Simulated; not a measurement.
# Hf2Si3N: from a guess to a relaxed structure

Aim: relax a trial structure of Hf2Si3N and see where it ends.

Program: an electronic-structure code. Level of theory: DFT PBE, scalar-relativistic, plane waves, PAW. These are calculated values, not measurements.

## (1) The system as given

The structure is orthorhombic, space group Cmmm (No. 65). Conventional cell: a = 4.744 Å, b = 10.037 Å, c = 3.735 Å, α = 90.00°, β = 90.00°, γ = 90.00°. Hf (site symmetry m2m) has 5 Si at 2.00 to 2.43 Å as nearest neighbours. Around Si (site symmetry mmm) lie 2 N at 2.37 Å and 4 Hf at 2.43 Å. N (site symmetry mmm) has 6 Si at 2.37 Å as nearest neighbours.

As a file:

```xyz
6
Lattice="2.3720 -5.0184 0.0000 2.3720 5.0184 0.0000 0.0000 0.0000 3.7355" Properties=species:S:1:pos:R:3 pbc="T T T"
Hf    2.3720   -1.5554    1.8677
Hf    2.3720    1.5554    1.8677
Si    2.3720    3.5592    1.8677
Si    2.3720   -3.5592    1.8677
Si    2.3720    0.0000    0.0000
N     0.0000    0.0000    0.0000
```

The cell is invented: species swapped into a database cell of Li2CeO3 (Cmmm, No. 65), with Hf on the Li sites, N on the Ce sites and Si on the O sites. The dimensions are guesses.

## (2) The guess as it stands, on a coarse mesh

Input file input.yaml:

```yaml
crystal:
  lattice:
    - [2.371998, -5.0183882, 0.0]
    - [2.371998, 5.0183882, 0.0]
    - [0.0, 0.0, 3.73547654]
  atoms:
    - { symbol: Hf, position: [0.65497245, 0.34502755, 0.5] }
    - { symbol: Hf, position: [0.34502755, 0.65497245, 0.5] }
    - { symbol: Si, position: [0.14538866, 0.85461134, 0.5] }
    - { symbol: Si, position: [0.85461134, 0.14538866, 0.5] }
    - { symbol: Si, position: [0.5, 0.5, 0.0] }
    - { symbol: "N", position: [0.0, 0.0, 0.0] }
basis:
  ecutwfc: 420
kpoints:
  mp_grid: { grid: [4, 4, 6] }
hamiltonian:
  xc: pbe
scf:
  occupations: { method: gaussian, width: 0.1 }
  lower_state_search: "off"
output:
  forces: true
  stress: true
  eigenvalues: true
```

Run with:

```sh
$ dft run input.yaml --threads 1 --pin off --max-ram 2560MiB --backend cpu --events-out ev --progress --plain --runs-dir out
```

Log, shortened:

```text
Warning: RAYON_NUM_THREADS=1 ignored (pool sized by the plan → 1); use --threads N
[...]
Pseudopotentials: kind: paw
Pseudopotential: Hf, paw, valence charge 26, recommended cutoff 420 eV (normal), Hf.paw
Pseudopotential: Si, paw, valence charge 4, recommended cutoff 420 eV (normal), Si.paw
Pseudopotential: N, paw, valence charge 5, recommended cutoff 420 eV (normal), N.paw
Functional definition: PBE
[...]
Crystal: 6 atoms, lattice volume = 88.931 Å³
Basis set: ecut = 420 eV, 1751 PW (Γ), exchange–correlation on 80×80×50 points (8 copies of the dense FFT grid, shifted against one another)
Bands: 42, of which v1, the nominal top of the filled ones, is band 35 counted from 1 (34 counted from 0)
Symmetry: 8 space group operations
[...]
SCF converged after 8 iterations
Free energy (F): -33722.146484 eV
[...]
E sigma→0 (E₀):  -33722.133834 eV
Entropy (-TS):   -0.025300 eV (-4.217 meV/atom)
Fermi energy:    14.996292 eV
[...]
--- Forces (eV/Å), atoms counted from 1 ---
  atom   1  Hf     0.00000000     8.68625989     0.00000000
  atom   2  Hf     0.00000000    -8.68625989     0.00000000
  atom   3  Si     0.00000000    12.30407463     0.00000000
  atom   4  Si     0.00000000   -12.30407463     0.00000000
  atom   5  Si     0.00000000     0.00000000     0.00000000
  atom   6  N      0.00000000     0.00000000     0.00000000
[...]
--- Stress (GPa, compression-positive) ---
       55.698477       0.000000       0.000000
        0.000000     101.103954       0.000000
        0.000000       0.000000       9.157977
  P = ⅓ Tr σ = 55.3201 GPa (553.201 kbar)
--- Band table (eV; the first three rows and the last of 28) ---
[...]
```

Run time: 15 s. Hardware: 1 thread of Intel Xeon at 2.50GHz (Skylake/Cascade Lake), shared host; peak memory 0.42 GiB.

The probe gives pressure 55.3 GPa, largest force 12.30 eV/Å, gap on this mesh none (metal). A guess like this is first relaxed loosely on the coarse mesh.

(Continued in part 2 of 3.)
